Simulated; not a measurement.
# CdSe2: what a guessed cell relaxes into

The task: take a trial cell of CdSe2 to zero force and stress.

Computed with an electronic-structure code (DFT PBE, scalar-relativistic, plane waves, PAW, unless a step's input says otherwise).

## 1. The structure to begin with

The structure is tetragonal, space group P4/mmm (No. 123). Conventional cell: a = 3.284 Å, b = 3.284 Å, c = 6.808 Å, α = 90.00°, β = 90.00°, γ = 90.00°. Around Cd (site symmetry 4/mmm) lie 8 Se at 3.02 Å and 4 Cd at 3.28 Å. Se (site symmetry 4mm) is surrounded by 5 Se at 2.94 to 3.28 Å and 4 Cd at 3.02 Å.

Structure file:

```cif
data_structure
_symmetry_space_group_name_H-M 'P4/mmm'
_symmetry_Int_Tables_number 123
_cell_length_a 3.2839
_cell_length_b 3.2839
_cell_length_c 6.8077
_cell_angle_alpha 90.000
_cell_angle_beta 90.000
_cell_angle_gamma 90.000
_cell_volume 73.42
loop_
_atom_site_label
_atom_site_type_symbol
_atom_site_symmetry_multiplicity
_atom_site_Wyckoff_symbol
_atom_site_fract_x
_atom_site_fract_y
_atom_site_fract_z
_atom_site_occupancy
Cd1 Cd 1 a 0.00000 0.00000 0.00000 1
Se1 Se 2 h 0.50000 0.50000 0.28432 1
```

Recipe of the guess: species swapped into a database cell of Ga2Cu (P4/mmm, No. 123), with Se on the Ga sites and Cd on the Cu sites. Its size is a rough estimate.

## 2. A first look at the guess

input.yaml

```yaml
crystal:
  lattice:
    - [3.2839231, 0.0, 0.0]
    - [0.0, 3.2839231, 0.0]
    - [0.0, 0.0, 6.80770209]
  atoms:
    - { symbol: Cd, position: [0.0, 0.0, 0.0] }
    - { symbol: Se, position: [0.5, 0.5, 0.28432271] }
    - { symbol: Se, position: [0.5, 0.5, 0.71567729] }
basis:
  ecutwfc: 420
kpoints:
  mp_grid: { grid: [6, 6, 4] }
hamiltonian:
  xc: pbe
scf:
  occupations: { method: gaussian, width: 0.1 }
  lower_state_search: "off"
output:
  forces: true
  stress: true
  eigenvalues: true
```

Started as:

```bash
$ dft run input.yaml --threads 1 --pin off --max-ram 2048MiB --backend cpu --events-out ev --progress --plain --runs-dir out
```

The program printed (excerpt; [...] marks lines left out):

```text
Warning: RAYON_NUM_THREADS=1 ignored (pool sized by the plan → 1); use --threads N
[...]
Pseudopotentials: kind: paw
Pseudopotential: Cd, paw, valence charge 20, recommended cutoff 420 eV (normal), Cd.paw
Pseudopotential: Se, paw, valence charge 16, recommended cutoff 420 eV (normal), Se.paw
Functional definition: PBE
[...]
Crystal: 3 atoms, lattice volume = 73.415 Å³
Basis set: ecut = 420 eV, 1455 PW (Γ), exchange–correlation on 48×48×96 points (8 copies of the dense FFT grid, shifted against one another)
Bands: 32, of which v1, the nominal top of the filled ones, is band 26 counted from 1 (25 counted from 0)
Symmetry: 16 space group operations
Space group: P4/mmm (ITA 123), of the structure as read, at distance tolerance 4.2e-5 Å
[...]
SCF iter   6: F=-19192.045745 eV  HF=-19192.045745 eV  |F-HF|=3.64e-11  |Δ(HF+E_count)|=   3.81e-7  Δρ=1.45e-5  dr2=9.61e-8  ethr=1.92e-10  ⟨swp⟩=8.8  Hψ=4594  notcnv=0
[...]
SCF converged after 6 iterations
Free energy (F): -19192.045745 eV
[...]
E sigma→0 (E₀):  -19192.041273 eV
Entropy (-TS):   -0.008943 eV (-2.981 meV/atom)
Fermi energy:    9.509983 eV
[...]
--- Forces (eV/Å), atoms counted from 1 ---
  atom   1  Cd     0.00000000     0.00000000     0.00000000
  atom   2  Se     0.00000000     0.00000000    -0.54130223
  atom   3  Se     0.00000000     0.00000000     0.54130223
[...]
--- Stress (GPa, compression-positive) ---
       -0.267455       0.000000       0.000000
        0.000000      -0.267455       0.000000
        0.000000       0.000000      -2.607289
  P = ⅓ Tr σ = -1.0474 GPa (-10.474 kbar)
--- Band table (eV; the first three rows and the last of 30) ---
[...]
```

Run time: 5.8 s. Hardware: 1 thread of Arm Neoverse N1, shared host; peak memory 0.35 GiB.

Read-out: pressure -1.0 GPa, largest force 0.54 eV/Å, gap on this mesh none (metal). A guess like this is first relaxed loosely on the coarse mesh.

## 3. A loose first relaxation

input.yaml, as its differences from that of step 2:

```diff
@@ -22 +22,6 @@
   eigenvalues: true
+relax:
+  adjacent_minimum: "off"
+  f_tol: 0.04
+  max_steps: 70
+  cell: { stress_tol: 0.4 }
```

Started as:

```bash
$ dft run input.yaml --threads 1 --pin off --max-ram 2048MiB --backend cpu --events-out ev --progress --plain --runs-dir out
```

The program printed:

```text
Warning: RAYON_NUM_THREADS=1 ignored (pool sized by the plan → 1); use --threads N
Engine: dft, aarch64-unknown-linux-gnu
[... 4 set-up lines as earlier in the session ...]
  parameter kappa = 0.804
  parameter beta = 0.06672455060314922
  exchange = pbe_x(kappa = kappa, mu = beta*pi^2/3)
  correlation = pbe_c(beta = beta)
Crystal: 3 atoms, lattice volume = 73.415 Å³
Basis set: ecut = 420 eV, 1455 PW (Γ), exchange–correlation on 48×48×96 points (8 copies of the dense FFT grid, shifted against one another)
Bands: 32, of which v1, the nominal top of the filled ones, is band 26 counted from 1 (25 counted from 0)
[... 2 set-up lines as earlier in the session ...]
k-points: 30 of 144
Non-local potential: Cd, projectors of the file, l = 0: 3, l = 1: 2, l = 2: 2, l = 3: 1
Non-local potential: Se, projectors of the file, l = 0: 2, l = 1: 2, l = 2: 3, l = 3: 1
PAW form: soft (Blöchl's): semilocal exchange-correlation on the pseudo side does not see the compensation charge
PAW one-centre angular grid: Cd, 590 points (default); XC on 64 Gauss nodes
PAW one-centre angular grid: Se, 590 points (default); XC on 64 Gauss nodes
Initial density: superposition of atomic densities (neutral atoms: chi_scale 0, normalization atom), corrected by the library's trained network
Initial wavefunctions: pseudopotential atomic-orbital guess
Functional: x = pbe(κ = 0.804, μ = 0.2195149727645171), c = pbe(β = 0.06672455060314922)
SCF iter   1: F=—  HF=-19192.053758 eV  |F-HF|=—  |Δ(HF+E_count)|=         —  Δρ=4.21e-3  dr2=3.24e-2  ethr=1.77e-3  ⟨swp⟩=5.3  Hψ=3464  notcnv=0  defer=1
preconditioner: auto → LDOS  [metal: Δε(μ)=0.089 eV  Ē_g=11.486 eV  σ=0.100 eV  W_gap=0.47  n_scr=16 (ndim 8)  ℏωp=21.2 eV  f_vac=0.071  D(μ)=1.84/eV (n_scr^D=16)  β→1.0]
SCF iter   2: F=—  HF=-19192.047733 eV  |F-HF|=—  |Δ(HF+E_count)|=   6.02e-3  Δρ=1.65e-3  dr2=1.01e-2  ethr=6.24e-5  ⟨swp⟩=2.0  Hψ=1532  notcnv=0  defer=42
SCF iter   3: F=—  HF=-19192.045873 eV  |F-HF|=—  |Δ(HF+E_count)|=   1.86e-3  Δρ=6.66e-4  dr2=8.97e-4  ethr=1.95e-5  ⟨swp⟩=2.0  Hψ=1058  notcnv=0  defer=42
SCF iter   4: F=—  HF=-19192.045702 eV  |F-HF|=—  |Δ(HF+E_count)|=   1.71e-4  Δρ=1.16e-4  dr2=1.02e-5  ethr=1.72e-6  ⟨swp⟩=2.2  Hψ=1212  notcnv=0  defer=42
SCF iter   5: F=—  HF=-19192.045745 eV  |F-HF|=—  |Δ(HF+E_count)|=   4.21e-5  Δρ=4.02e-5  dr2=8.72e-7  ethr=1.97e-8  ⟨swp⟩=2.0  Hψ=1373  notcnv=0  defer=42
SCF iter   6: F=-19192.045745 eV  HF=-19192.045745 eV  |F-HF|=3.64e-11  |Δ(HF+E_count)|=   3.81e-7  Δρ=1.45e-5  dr2=9.61e-8  ethr=1.92e-10  ⟨swp⟩=8.8  Hψ=4594  notcnv=0
SCF 1 converged in 6 iterations: F = -19192.045745 eV  dr2 = 9.61e-8
relax step   1: F+E_penalty+E_count = -19192.04574500 eV  Δ(F+E_penalty+E_count) = +0.000e0 eV  max|allowed force component| = 5.413e-1 eV/Å  Δτ_max = 0.0000 Å  P = -1.047 GPa  Ω = 73.415 Å³  (6 SCF iters, dr2 threshold 1.00e-7 eV, accepted)
Crystal: 3 atoms, lattice volume = 73.068 Å³
Basis set: ecut = 420 eV, 1445 PW (Γ), exchange–correlation on 48×48×96 points (8 copies of the dense FFT grid, shifted against one another)
Initial density: handed on by an earlier stage of this run
Initial wavefunctions: those handed on with the density
iter 1 solved again at ethr=2.15e-4 eV; its pass at ethr=3.10e-3 eV (dr2=1.12e-1 eV) is discarded
SCF iter   1: F=—  HF=-19192.180022 eV  |F-HF|=—  |Δ(HF+E_count)|=         —  Δρ=9.15e-3  dr2=1.12e-1  ethr=2.15e-4  ⟨swp⟩=1.5  Hψ=4895  notcnv=0
preconditioner: auto → LDOS  [metal: Δε(μ)=0.074 eV  Ē_g=11.675 eV  σ=0.100 eV  W_gap=0.37  n_scr=16 (ndim 8)  ℏωp=21.3 eV  f_vac=0.100  D(μ)=2.38/eV (n_scr^D=16)  β→1.0]
SCF iter   2: F=—  HF=-19192.175752 eV  |F-HF|=—  |Δ(HF+E_count)|=   4.27e-3  Δρ=7.94e-3  dr2=1.06e-1  ethr=2.15e-4  ⟨swp⟩=3.0  Hψ=1973  notcnv=0
SCF iter   3: F=—  HF=-19192.150579 eV  |F-HF|=—  |Δ(HF+E_count)|=   2.52e-2  Δρ=6.34e-4  dr2=1.80e-4  ethr=2.04e-4  ⟨swp⟩=2.4  Hψ=1424  notcnv=0  defer=31
SCF iter   4: F=—  HF=-19192.150846 eV  |F-HF|=—  |Δ(HF+E_count)|=   2.67e-4  Δρ=3.79e-4  dr2=6.52e-5  ethr=3.47e-7  ⟨swp⟩=2.0  Hψ=1728  notcnv=0  defer=31
SCF iter   5: F=—  HF=-19192.150830 eV  |F-HF|=—  |Δ(HF+E_count)|=   1.54e-5  Δρ=6.40e-5  dr2=2.34e-6  ethr=1.25e-7  ⟨swp⟩=2.0  Hψ=1648  notcnv=0  defer=31
SCF iter   6: F=-19192.150831 eV  HF=-19192.150831 eV  |F-HF|=8.89e-8  |Δ(HF+E_count)|=   3.08e-7  Δρ=1.18e-5  dr2=6.69e-8  ethr=5.77e-10  ⟨swp⟩=8.9  Hψ=4946  notcnv=0
SCF 2 converged in 6 iterations: F = -19192.150831 eV  dr2 = 6.69e-8
relax step   2: F+E_penalty+E_count = -19192.15083083 eV  Δ(F+E_penalty+E_count) = -1.051e-1 eV  max|allowed force component| = 8.767e-2 eV/Å  Δτ_max = 0.1318 Å  P = +1.193 GPa  Ω = 73.068 Å³  energy of the carried Pulay correction = +5.694e-5 eV  (6 SCF iters, dr2 threshold 3.00e-7 eV, accepted)
Crystal: 3 atoms, lattice volume = 74.001 Å³
Basis set: ecut = 420 eV, 1449 PW (Γ), exchange–correlation on 48×48×96 points (8 copies of the dense FFT grid, shifted against one another)
iter 1 solved again at ethr=1.31e-4 eV; its pass at ethr=3.10e-3 eV (dr2=6.83e-2 eV) is discarded
SCF iter   1: F=—  HF=-19192.300232 eV  |F-HF|=—  |Δ(HF+E_count)|=         —  Δρ=8.76e-3  dr2=6.82e-2  ethr=1.31e-4  ⟨swp⟩=2.0  Hψ=6116  notcnv=0
preconditioner: auto → LDOS  [insulator: Δε(μ)=0.115 eV  Ē_g=11.715 eV  σ=0.100 eV  W_gap=0.52  n_scr=16 (ndim 8)  ℏωp=21.1 eV  f_vac=0.117  D(μ)=1.56/eV (n_scr^D=6)  ε∞_Penn≈4.3  β→1.0]
SCF iter   2: F=—  HF=-19192.296741 eV  |F-HF|=—  |Δ(HF+E_count)|=   3.49e-3  Δρ=5.94e-3  dr2=6.20e-2  ethr=1.31e-4  ⟨swp⟩=3.0  Hψ=1993  notcnv=0
SCF iter   3: F=—  HF=-19192.280509 eV  |F-HF|=—  |Δ(HF+E_count)|=   1.62e-2  Δρ=5.82e-4  dr2=4.61e-4  ethr=1.19e-4  ⟨swp⟩=2.9  Hψ=1369  notcnv=0  defer=1
SCF iter   4: F=—  HF=-19192.280465 eV  |F-HF|=—  |Δ(HF+E_count)|=   4.40e-5  Δρ=1.82e-4  dr2=1.53e-5  ethr=8.86e-7  ⟨swp⟩=2.0  Hψ=1636  notcnv=0  defer=2
SCF iter   5: F=—  HF=-19192.280437 eV  |F-HF|=—  |Δ(HF+E_count)|=   2.78e-5  Δρ=6.89e-5  dr2=2.20e-6  ethr=2.95e-8  ⟨swp⟩=2.0  Hψ=1718  notcnv=0  defer=2
SCF iter   6: F=-19192.280437 eV  HF=-19192.280437 eV  |F-HF|=5.73e-8  |Δ(HF+E_count)|=   3.97e-8  Δρ=1.10e-5  dr2=5.15e-8  ethr=5.77e-10  ⟨swp⟩=6.5  Hψ=5478  notcnv=0
SCF 3 converged in 6 iterations: F = -19192.280437 eV  dr2 = 5.15e-8
relax step   3: F+E_penalty+E_count = -19192.28043697 eV  Δ(F+E_penalty+E_count) = -1.296e-1 eV  max|allowed force component| = 2.603e-1 eV/Å  Δτ_max = 0.0744 Å  P = +1.460 GPa  Ω = 74.001 Å³  energy of the carried Pulay correction = -9.504e-5 eV  (6 SCF iters, dr2 threshold 3.00e-7 eV, accepted)
[... 11 lines left out ...]
relax step   4: F+E_penalty+E_count = -19192.54382880 eV  Δ(F+E_penalty+E_count) = -2.634e-1 eV  max|allowed force component| = 4.032e-1 eV/Å  Δτ_max = 0.0256 Å  P = +1.182 GPa  Ω = 74.337 Å³  energy of the carried Pulay correction = -1.491e-4 eV  (6 SCF iters, dr2 threshold 3.00e-7 eV, accepted)
[... 11 lines left out ...]
relax step   5: F+E_penalty+E_count = -19192.74203975 eV  Δ(F+E_penalty+E_count) = -1.982e-1 eV  max|allowed force component| = 7.619e-1 eV/Å  Δτ_max = 0.0013 Å  P = +2.231 GPa  Ω = 72.960 Å³  energy of the carried Pulay correction = +7.477e-5 eV  (6 SCF iters, dr2 threshold 3.00e-7 eV, accepted)
[... 12 lines left out ...]
relax step   6: F+E_penalty+E_count = -19192.64550970 eV  Δ(F+E_penalty+E_count) = +9.653e-2 eV  max|allowed force component| = 1.236e0 eV/Å  Δτ_max = 0.1945 Å  P = +5.299 GPa  Ω = 70.901 Å³  energy of the carried Pulay correction = +4.228e-4 eV  (7 SCF iters, dr2 threshold 3.00e-7 eV, rejected (line search))
[... 13 lines left out ...]
relax step   7: F+E_penalty+E_count = -19192.83476727 eV  Δ(F+E_penalty+E_count) = -9.273e-2 eV  max|allowed force component| = 1.656e-1 eV/Å  Δτ_max = 0.0723 Å  P = -0.654 GPa  Ω = 75.743 Å³  energy of the carried Pulay correction = -3.705e-4 eV  (8 SCF iters, accepted)
[... 10 lines left out ...]
relax step   8: F+E_penalty+E_count = -19192.84298134 eV  Δ(F+E_penalty+E_count) = -8.214e-3 eV  max|allowed force component| = 1.897e-2 eV/Å  Δτ_max = 0.0210 Å  P = -0.231 GPa  Ω = 75.297 Å³  energy of the carried Pulay correction = -3.009e-4 eV  (5 SCF iters, dr2 threshold 3.00e-7 eV, accepted)
Basis set: ecut = 420 eV, 1475 PW (Γ), exchange–correlation on 50×50×80 points (8 copies of the dense FFT grid, shifted against one another)
Initial wavefunctions: pseudopotential atomic-orbital guess (no wavefunctions were taken with the density)
iter 1 solved again at ethr=1.18e-7 eV; its pass at ethr=3.10e-3 eV (dr2=6.12e-5 eV) is discarded
SCF iter   1: F=—  HF=-19192.837754 eV  |F-HF|=—  |Δ(HF+E_count)|=         —  Δρ=1.23e-3  dr2=3.79e-5  ethr=1.18e-7  ⟨swp⟩=3.0  Hψ=5808  notcnv=0
preconditioner: auto → LDOS  [metal: Δε(μ)=0.014 eV  Ē_g=11.623 eV  σ=0.100 eV  W_gap=0.08  n_scr=20 (ndim 8)  ℏωp=21.0 eV  f_vac=0.103  D(μ)=2.24/eV (n_scr^D=16)  β→1.0]
SCF iter   2: F=—  HF=-19192.847870 eV  |F-HF|=—  |Δ(HF+E_count)|=   1.01e-2  Δρ=1.97e-4  dr2=2.13e-5  ethr=7.28e-8  ⟨swp⟩=2.1  Hψ=1752  notcnv=0
SCF iter   3: F=—  HF=-19192.847821 eV  |F-HF|=—  |Δ(HF+E_count)|=   4.86e-5  Δρ=8.02e-5  dr2=1.19e-6  ethr=4.09e-8  ⟨swp⟩=2.0  Hψ=1746  notcnv=0
SCF iter   4: F=—  HF=-19192.847866 eV  |F-HF|=—  |Δ(HF+E_count)|=   4.42e-5  Δρ=1.18e-5  dr2=5.38e-8  ethr=2.30e-9  ⟨swp⟩=2.0  Hψ=1745  notcnv=0
SCF iter   5: F=—  HF=-19192.847866 eV  |F-HF|=—  |Δ(HF+E_count)|=   6.24e-7  Δρ=4.38e-6  dr2=2.36e-8  ethr=1.03e-10  ⟨swp⟩=2.0  Hψ=1629  notcnv=0
SCF iter   6: F=—  HF=-19192.847866 eV  |F-HF|=—  |Δ(HF+E_count)|=  4.04e-10  Δρ=1.41e-6  dr2=2.27e-9  ethr=4.54e-11  ⟨swp⟩=2.7  Hψ=1519  notcnv=0
SCF iter   7: F=-19192.847866 eV  HF=-19192.847866 eV  |F-HF|=4.37e-11  |Δ(HF+E_count)|=  7.28e-11  Δρ=3.04e-7  dr2=1.56e-10  ethr=3.69e-12  ⟨swp⟩=4.0  Hψ=3219  notcnv=0
SCF 9 converged in 7 iterations: F = -19192.847866 eV  dr2 = 1.56e-10
relax step   9: F+E_penalty+E_count = -19192.84786613 eV  Δ(F+E_penalty+E_count) = -4.885e-3 eV  max|allowed force component| = 1.838e-2 eV/Å  Δτ_max = 0.0000 Å  P = -0.054 GPa  Ω = 75.297 Å³  stress off target by 2.03e-1 GPa  SCF on the basis re-selected at this cell (its energy is not comparable with the rows above)  (7 SCF iters)
basis re-selected at this cell: Δ(F+E_penalty+E_count) = -4.885e-3 eV, ΔP = +0.177 GPa vs the last step (what re-selecting the basis moved, of the pressure what is left beyond the Pulay correction that the steps carried, after the strain that the cell walked since its last selection, with what the two solves' SCF thresholds leave and, on support functions, any second-order correction that the steps lacked; it is no measure of the basis error at this ecutwfc). The dense FFT grid was sized anew with the basis: this SCF ran on 25×25×40 points, the steps before it on 24×24×48, so part of this shift can come from that change (see relax.cell in the input reference). This SCF's stress stands 2.03e-1 GPa from its target on what of the cell is left free (relax.cell.stress_tol is 4.00e-1 GPa) and its largest allowed force component is 1.84e-2 eV/Å (relax.f_tol is 4.00e-2 eV/Å): within both
SCF converged after 7 iterations
Free energy (F): -19192.847866 eV
Harris-Foulkes:  -19192.847866 eV  (|F-HF|=4.37e-11)
Internal energy: -19192.836677 eV  (E = F + TS)
E sigma→0 (E₀):  -19192.842272 eV
Entropy (-TS):   -0.011189 eV (-3.730 meV/atom)
Fermi energy:    9.099058 eV
--- Per-component energies (eV) ---
  E_band       = -1230.336074
  E_kinetic    = 739.005306
  E_local      = -8432.256709  (includes V_loc(G=0)·N_el)
  E_nonlocal   = -1155.535886
  E_hartree    = 4070.061136
  E_xc         = -383.564078
  E_vxc        = -415.817627  (∫ρ·V_xc dr)
  E_paw        = -7907.731660  (= ΣΔE_a)
  E_vpaw       = -105.852740  (= ΣTr[D̂ρ^β])
  E_aug_tail   = -0.001221  (compensation charges beyond the density's cutoff)
  E_ewald      = -6122.813566
  E_smearing   = -0.011189  (= −TS)
  E_closure    = -0.000000  (closes the sum)
  Σ components = -19192.847866   (vs F -19192.847866, Δ=0.00e0)
--- Forces (eV/Å), atoms counted from 1 ---
  atom   1  Cd    -0.00000000     0.00000000     0.00000000
  atom   2  Se     0.00000000     0.00000000    -0.01838063
  atom   3  Se     0.00000000     0.00000000     0.01838063
  max |Σ_I F_I| component: 3.47e-18 eV/Å
--- Stress (GPa, compression-positive) ---
        0.020470       0.000000       0.000000
        0.000000       0.020470       0.000000
        0.000000       0.000000      -0.203354
  P = ⅓ Tr σ = -0.0541 GPa (-0.541 kbar)
--- Band table (eV; the first three rows and the last of 30) ---
  k-point 0: bands = ["-93.3905", "-54.4618", "-54.4618", "-54.4596", "-38.7189", "-38.6760", "-38.6630", "-38.6630", "-38.6512", "-38.6512", "-38.5391", "-38.5386", "-38.5380", "-38.5376", "-5.2689", "-2.4386", "0.4643", "0.4700", "0.6916", "0.6916", "0.7351", "3.0267", "7.0754", "7.0754", "9.1878", "9.6706", "9.6706", "12.6526", "14.1001", "14.8628", "16.1354", "16.3897"]
  k-point 1: bands = ["-93.3905", "-54.4618", "-54.4618", "-54.4597", "-38.7148", "-38.6802", "-38.6619", "-38.6619", "-38.6523", "-38.6523", "-38.5390", "-38.5385", "-38.5381", "-38.5377", "-5.0047", "-3.1321", "0.4648", "0.5876", "0.6879", "0.6879", "0.7352", "4.1551", "7.3444", "7.3444", "9.0003", "9.1311", "9.1311", "10.8932", "13.0105", "15.1041", "16.9357", "17.3033"]
  k-point 2: bands = ["-93.3905", "-54.4618", "-54.4618", "-54.4597", "-38.7092", "-38.6858", "-38.6605", "-38.6605", "-38.6537", "-38.6537", "-38.5388", "-38.5384", "-38.5382", "-38.5378", "-4.3369", "-4.1295", "0.4652", "0.6465", "0.6842", "0.6842", "0.7352", "6.6876", "6.7727", "7.9429", "7.9429", "8.3005", "8.3005", "10.2714", "12.2081", "15.7917", "15.8532", "18.5244"]
  k-point 29: bands = ["-93.3904", "-54.4633", "-54.4633", "-54.4594", "-38.7088", "-38.6854", "-38.6606", "-38.6606", "-38.6539", "-38.6539", "-38.5392", "-38.5386", "-38.5372", "-38.5366", "-3.5977", "-3.3356", "0.4793", "0.4793", "0.8063", "0.9081", "1.0411", "5.3482", "5.3482", "6.3985", "6.3985", "7.4390", "8.4150", "8.8833", "11.7037", "15.5202", "15.5202", "18.5133"]
--- Relaxed structure (8 steps of the walk, 7 accepted, 1 SCFs on fresh bases) ---
  F+E_penalty+E_count = -19192.84786613 eV   max|allowed force component| = 1.838e-2 eV/Å   (the final SCF, on the basis selected at the relaxed cell)
  cell:  # Å, volume = 75.2966 Å³
    - [3.707303277331879, -6.041776037215828e-34, 0.0]
    - [-1.510444009303957e-33, 3.707303277331879, 0.0]
    - [0.0, 0.0, 5.47846972531209]
  atoms:
    - { symbol: Cd, position: [-1.0203701714817804e-33, 1.9717076655934417e-34, 0.0] }
    - { symbol: Se, position: [0.5, 0.5, 0.26417461331816394] }
    - { symbol: Se, position: [0.5, 0.5, 0.7358253866818362] }
```

It took 71 s on 1 thread of Arm Neoverse N1, shared host; peak memory 0.37 GiB.

Relaxation path:

| step | energy from step 1 (eV/cell) | largest force component (eV/Å) | pressure (GPa) | volume (Å³) |
| --- | --- | --- | --- | --- |
| 1 | 0.0000 | 0.5413 | -1.05 | 73.42 |
| 2 | -0.1051 | 0.0877 | 1.19 | 73.07 |
| 3 | -0.2347 | 0.2603 | 1.46 | 74.00 |
| 4 | -0.4981 | 0.4032 | 1.18 | 74.34 |
| 5 | -0.6963 | 0.7619 | 2.23 | 72.96 |
| 6 | -0.5998 | 1.2364 | 5.30 | 70.90 |
| 7 | -0.7890 | 0.1656 | -0.65 | 75.74 |
| 8 | -0.7972 | 0.0190 | -0.23 | 75.30 |
| 9 | -0.8021 | 0.0184 | -0.05 | 75.30 |

Step 1 is the start. Step 9 repeats the geometry before it on a plane-wave basis chosen anew for that cell, so its energy need not be comparable with the rows above. Step 6 was tried and not accepted.

|  | before | after | change |
| --- | --- | --- | --- |
| a (Å) | 3.284 | 3.707 | +12.9 % |
| b (Å) | 3.284 | 3.707 | +12.9 % |
| c (Å) | 6.808 | 5.478 | -19.5 % |
| volume (Å³/atom) | 24.47 | 25.10 | +2.6 % |
| shortest distance (Å) | 2.937 | 2.584 | -12.0 % |
| space group (0.01 Å) | P4/mmm | P4/mmm | same |

Forces and stress were held to the start's 16 operations: a distortion of lower symmetry was not tested.

(Continued in part 2 of 3.)
